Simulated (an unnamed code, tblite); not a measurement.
# Mn(dadMe)Br2 (C₄H₈Br₂MnN₂): spin states and exact exchange

Aim: set other spin states of Mn(dadMe)Br2 (C₄H₈Br₂MnN₂) against its sextet, on many levels of theory.

Program: unnamed code, Gaussian basis. Level of theory: as each input shows. These are calculated values, not measurements.

Levels to be run: quartet, relaxed (GFN1-xTB, GFN2-xTB, PBE0-D4/def2-TZVP, PBE-D4/def2-TZVP, r2SCAN-D4/def2-TZVP, B97M-V/def2-TZVP, PBE-QIDH/def2-TZVP, HF/STO-3G, MP2/def2-SVP); the sextet's energies come from earlier runs.

## 1. The structure

The geometry is that of the sextet, from an earlier relaxation (PBE-D4/def2-SVP).

17 atoms, charge 0, spin multiplicity 6.

Atoms are counted from 1 here; the program's logs count them from 0.

Bond lengths: Mn1–N2 2.129 Å, Mn1–N6 2.129 Å, Mn1–Br16 2.373 Å, Mn1–Br17 2.373 Å, N2–C3 1.447 Å, N2–C4 1.305 Å, C3–H8 1.111 Å, C3–H9 1.111 Å, C3–H10 1.110 Å, C4–C5 1.454 Å, C4–H11 1.109 Å, C5–N6 1.305 Å, C5–H12 1.109 Å, N6–C7 1.447 Å, C7–H13 1.111 Å, C7–H14 1.111 Å, C7–H15 1.110 Å. Angles: N2–Mn1–N6 78.3°, N2–Mn1–Br16 99.6°, N2–Mn1–Br17 127.5°, N6–Mn1–Br16 127.5°, N6–Mn1–Br17 99.3°, Br16–Mn1–Br17 120.3°, Mn1–N2–C3 125.2°, Mn1–N2–C4 112.4°, C3–N2–C4 121.0°, N2–C3–H8 108.2°, N2–C3–H9 112.9°, N2–C3–H10 109.5°, H8–C3–H9 109.9°, H8–C3–H10 106.7°, H9–C3–H10 109.5°, N2–C4–C5 117.9°, N2–C4–H11 122.0°, C5–C4–H11 120.0° and more.

Formally the metal is d5. No spin-orbit coupling is included.

## 2. Relaxing the quartet

Contents of in.yaml:

```yaml
crystal:
  periodic: [false, false, false]
  atoms:
    - {symbol: Mn, position_ang: [-1.259348, 0.008144, -0.891188]}
    - {symbol: N, position_ang: [-0.688481, -0.055878, 1.159323]}
    - {symbol: C, position_ang: [-1.588877, 0.094705, 2.281715]}
    - {symbol: C, position_ang: [0.604165, 0.033693, 1.318020]}
    - {symbol: C, position_ang: [1.442913, -0.044476, 0.132952]}
    - {symbol: N, position_ang: [0.864738, 0.054689, -1.033286]}
    - {symbol: C, position_ang: [1.623544, -0.095252, -2.256011]}
    - {symbol: H, position_ang: [-2.276511, 0.939251, 2.064116]}
    - {symbol: H, position_ang: [-1.058185, 0.276449, 3.241018]}
    - {symbol: H, position_ang: [-2.219973, -0.814081, 2.374406]}
    - {symbol: H, position_ang: [1.066000, 0.165755, 2.317287]}
    - {symbol: H, position_ang: [2.537387, -0.189878, 0.235932]}
    - {symbol: H, position_ang: [2.703305, -0.285643, -2.074822]}
    - {symbol: H, position_ang: [1.184054, -0.933882, -2.836536]}
    - {symbol: H, position_ang: [1.508040, 0.817416, -2.877690]}
    - {symbol: Br, position_ang: [-2.742776, 1.859241, -0.830125]}
    - {symbol: Br, position_ang: [-1.699983, -1.830251, -2.325102]}
basis:
  gaussian: {orbitals: def2-SVP}
magnetization: {spin_polarized: true, initial_magnetization: 3}
hamiltonian: {xc: pbe, dispersion: d4}
scf: {lower_state_search: "off"}
output: {orbitals: {seedname: orbitals}}
relax: {f_tol: 0.03, max_steps: 70}
```

On the command line:

```
$ dft run in.yaml --threads 4 --pin off --events-out ev --progress --plain --max-ram 9574MiB
```

Log, cut to the lines that bear on the results:

```text
Functional definition: PBE
  name "PBE"
  cite "Perdew, Burke & Ernzerhof, Phys. Rev. Lett. 77, 3865 (1996) doi:10.1103/PhysRevLett.77.3865"
  parent pbe
[...]
2557 factors; their error is unknown
[...]
mean field -178611.91773587 eV, -6563.8669092869 hartree, gradient 1.8e-6 eV, S^2 4.608998; 0 other end points of the search recorded, 0 dependent functions left out
[...]
reference -178611.91779710 eV, -6563.8669115373 hartree; 72, 69 occupied and 147, 150 virtual orbitals, 2557 factors
relax step   1: F+E_penalty+E_count = -178612.50263728 eV  Δ(F+E_penalty+E_count) = +0.000e0 eV  max|allowed force component| = 1.894e0 eV/Å  Δτ_max = 0.0000 Å  (88 SCF iters, accepted)
[...]
relax step   3: F+E_penalty+E_count = -178613.08160515 eV  Δ(F+E_penalty+E_count) = -1.263e-1 eV  max|allowed force component| = 1.697e0 eV/Å  Δτ_max = 0.1909 Å  (35 SCF iters, accepted)
[...]
relax step   5: F+E_penalty+E_count = -178613.20308018 eV  Δ(F+E_penalty+E_count) = -1.112e-2 eV  max|allowed force component| = 1.052e-1 eV/Å  Δτ_max = 0.1128 Å  (28 SCF iters, accepted)
[...]
relax step   7: F+E_penalty+E_count = -178613.15721850 eV  Δ(F+E_penalty+E_count) = +5.059e-2 eV  max|allowed force component| = 6.921e-1 eV/Å  Δτ_max = 0.0746 Å  (28 SCF iters, rejected (line search))
[...]
Atom 2 at    -1.568246     0.209040     2.208043 Å, force    -0.011301    -0.002554     0.015746 eV/Å
Atom 3 at     0.687229     0.053643     1.345681 Å, force    -0.003299     0.000267     0.005632 eV/Å
Atom 4 at     1.496924    -0.066937     0.201917 Å, force     0.004179    -0.000252    -0.004873 eV/Å
Atom 5 at     0.832646    -0.143788    -0.959729 Å, force     0.007561     0.003787     0.006575 eV/Å
Atom 6 at     1.561619    -0.208931    -2.212749 Å, force     0.011239     0.002644    -0.015937 eV/Å
Atom 7 at    -2.195146     1.119725     2.115937 Å, force    -0.000854     0.001266    -0.002154 eV/Å
Atom 8 at    -1.041279     0.207526     3.185673 Å, force     0.005166     0.001361    -0.008735 eV/Å
Atom 9 at    -2.262364    -0.657302     2.180367 Å, force    -0.002113     0.001995    -0.002596 eV/Å
Atom 10 at     1.084045     0.072436     2.374838 Å, force    -0.003665    -0.000342     0.000551 eV/Å
Atom 11 at     2.599239    -0.094871     0.235001 Å, force    -0.000618     0.000373    -0.003672 eV/Å
Atom 12 at     2.658632    -0.217416    -2.039686 Å, force    -0.006557    -0.001363     0.007776 eV/Å
Atom 13 at     1.259460    -1.113880    -2.778963 Å, force    -0.002320    -0.001289    -0.000126 eV/Å
Atom 14 at     1.312547     0.663241    -2.853370 Å, force    -0.003197    -0.001979    -0.001171 eV/Å
Atom 15 at    -3.084206     1.263252    -0.604798 Å, force    -0.006087     0.004327     0.001659 eV/Å
Atom 16 at    -1.603064    -1.235026    -2.716351 Å, force    -0.000531    -0.004287    -0.006355 eV/Å
Dipole moment:     1.059914    -0.006377     0.750998 e Å
Checks for a lower state left out: stability, starts, cluster_reference, orbital_swaps, neighbouring_geometries, increment
```

It took 67 s on 4 threads of Arm Neoverse V2, shared host.

Along the way: (the energy doesn't fall at every step)

```
step  energy from step 1 (eV)  largest force component (eV/Å)
   1                   0.0000                          1.8938
   2                  -0.4526                          1.2011
   3                  -0.5790                          1.6972
   4                  -0.6893                          0.2795
   5                  -0.7004                          0.1052
   6                  -0.7052                          0.1183
   7                  -0.6546                          0.6921
   8                  -0.7091                          0.0700
   9                  -0.7096                          0.0159
```

Distances of close pairs at the start and the end, largest changes first:

```
    bond  before (Å)  after (Å)  change (Å)
  Mn1–N2       2.129      1.956      -0.174
  Mn1–N6       2.129      1.956      -0.173
   C4–C5       1.454      1.407      -0.047
   N2–C4       1.305      1.340      +0.035
   C5–N6       1.305      1.340      +0.035
Mn1–Br16       2.373      2.347      -0.026
Mn1–Br17       2.373      2.347      -0.025
  C5–H12       1.109      1.103      -0.006
```

## 3. Quartet, GFN1-xTB

Tight binding, by tblite at 300 K electronic temperature and without a spin-polarisation term:

```python
tblite.interface.Calculator('GFN1-xTB', numbers, positions, charge=0, uhf=3).singlepoint()
```

Energy -796.1945 eV.

## 4. Quartet, GFN2-xTB

Tight binding, by tblite at 300 K electronic temperature and without a spin-polarisation term:

```python
tblite.interface.Calculator('GFN2-xTB', numbers, positions, charge=0, uhf=3).singlepoint()
```

Energy -804.5346 eV.

## 5. Quartet, PBE0-D4/def2-TZVP

start.molden holds the orbitals of an earlier run on this state, given as this run's starting guess.

Contents of in.yaml:

```yaml
crystal:
  periodic: [false, false, false]
  atoms:
    - {symbol: Mn, position_ang: [-1.109756, 0.006718, -0.786330]}
    - {symbol: N, position_ang: [-0.628268, 0.142571, 1.104528]}
    - {symbol: C, position_ang: [-1.568246, 0.209040, 2.208043]}
    - {symbol: C, position_ang: [0.687229, 0.053643, 1.345681]}
    - {symbol: C, position_ang: [1.496924, -0.066937, 0.201917]}
    - {symbol: N, position_ang: [0.832646, -0.143788, -0.959729]}
    - {symbol: C, position_ang: [1.561619, -0.208931, -2.212749]}
    - {symbol: H, position_ang: [-2.195146, 1.119725, 2.115937]}
    - {symbol: H, position_ang: [-1.041279, 0.207526, 3.185673]}
    - {symbol: H, position_ang: [-2.262364, -0.657302, 2.180367]}
    - {symbol: H, position_ang: [1.084045, 0.072436, 2.374838]}
    - {symbol: H, position_ang: [2.599239, -0.094871, 0.235001]}
    - {symbol: H, position_ang: [2.658632, -0.217416, -2.039686]}
    - {symbol: H, position_ang: [1.259460, -1.113880, -2.778963]}
    - {symbol: H, position_ang: [1.312547, 0.663241, -2.853370]}
    - {symbol: Br, position_ang: [-3.084206, 1.263252, -0.604798]}
    - {symbol: Br, position_ang: [-1.603064, -1.235026, -2.716351]}
basis:
  gaussian: {orbitals: def2-TZVP, initial_orbitals: start.molden}
magnetization: {spin_polarized: true, initial_magnetization: 3}
hamiltonian: {xc: pbe0, dispersion: d4}
scf: {omitted_lower_state_checks: [starts]}
output: {orbitals: {seedname: orbitals}}
```

Launched as before.

Log:

```text
Functional definition: PBE0
  name "PBE0"
  cite "Adamo & Barone, J. Chem. Phys. 110, 6158 (1999) doi:10.1063/1.478522"
  cite "Perdew, Burke & Ernzerhof, Phys. Rev. Lett. 77, 3865 (1996) doi:10.1103/PhysRevLett.77.3865"
  parent pbe
  parameter a = 0.25
  parameter kappa = 0.804
  parameter beta = 0.06672455060314922
  exchange = (1 - a)*pbe_x(kappa = kappa, mu = beta*pi^2/3) + a*exact_x
  correlation = pbe_c(beta = beta)
these checks for a lower state are left out or cut short: starts
2718 factors; their error is unknown
mean field evaluation 1: about -178640.9747 eV, gradient 1.6e2 eV
mean field evaluation 2: about -178645.7442 eV, gradient 6.5e0 eV
mean field evaluation 4: about -178646.1612 eV, gradient 4.3e-2 eV
mean field evaluation 8: about -178647.1029 eV, gradient 2.2e-5 eV
mean field -178647.10286495 eV, -6565.1599389315 hartree, gradient 2.2e-5 eV, S^2 4.605791; 0 other end points of the search recorded, 0 dependent functions left out
reference -178647.10290407 eV, -6565.1599403691 hartree; 72, 69 occupied and 303, 306 virtual orbitals, 2718 factors
Total energy: -178647.63607420 eV, -6565.1795340099 hartree
Checks for a lower state left out: starts
```

It took 65 s on 4 threads of Arm Neoverse V2, shared host; peak memory 2.9 GiB.

Report: HOMO -5.93 eV, LUMO -3.43 eV (over both spins); ⟨S²⟩ 4.606 (pure: 3.75). Doubts: spin contamination.

## 6. Quartet, PBE-D4/def2-TZVP

Edit in.yaml of step 5 so:

```diff
@@ -23,3 +23,3 @@
 magnetization: {spin_polarized: true, initial_magnetization: 3}
-hamiltonian: {xc: pbe0, dispersion: d4}
+hamiltonian: {xc: pbe, dispersion: d4}
 scf: {omitted_lower_state_checks: [starts]}
```

Same command.

Log:

```text
Functional definition: PBE
  name "PBE"
  cite "Perdew, Burke & Ernzerhof, Phys. Rev. Lett. 77, 3865 (1996) doi:10.1103/PhysRevLett.77.3865"
  parent pbe
  parameter kappa = 0.804
  parameter beta = 0.06672455060314922
  exchange = pbe_x(kappa = kappa, mu = beta*pi^2/3)
  correlation = pbe_c(beta = beta)
these checks for a lower state are left out or cut short: starts
2576 factors; their error is unknown
mean field evaluation 1: about -178641.4032 eV, gradient 1.2e1 eV
mean field evaluation 2: about -178641.8642 eV, gradient 9.1e-1 eV
mean field evaluation 4: about -178641.8009 eV, gradient 4.4e-1 eV
mean field evaluation 8: about -178641.8022 eV, gradient 9.8e-5 eV
mean field -178641.80216071 eV, -6564.9651416434 hartree, gradient 2.2e-5 eV, S^2 4.224059; 0 other end points of the search recorded, 0 dependent functions left out
reference -178641.80221416 eV, -6564.9651436079 hartree; 72, 69 occupied and 303, 306 virtual orbitals, 2576 factors
Total energy: -178642.41800028 eV, -6564.9877733304 hartree
Checks for a lower state left out: starts
```

Wall time 20 s (4 threads of Arm Neoverse V2, shared host); peak memory 1.1 GiB.

From the report: HOMO -4.91 eV, LUMO -3.96 eV (over both spins); ⟨S²⟩ 4.224 (pure: 3.75). Doubts: spin contamination.

(Part 1 of 2 ends here.)
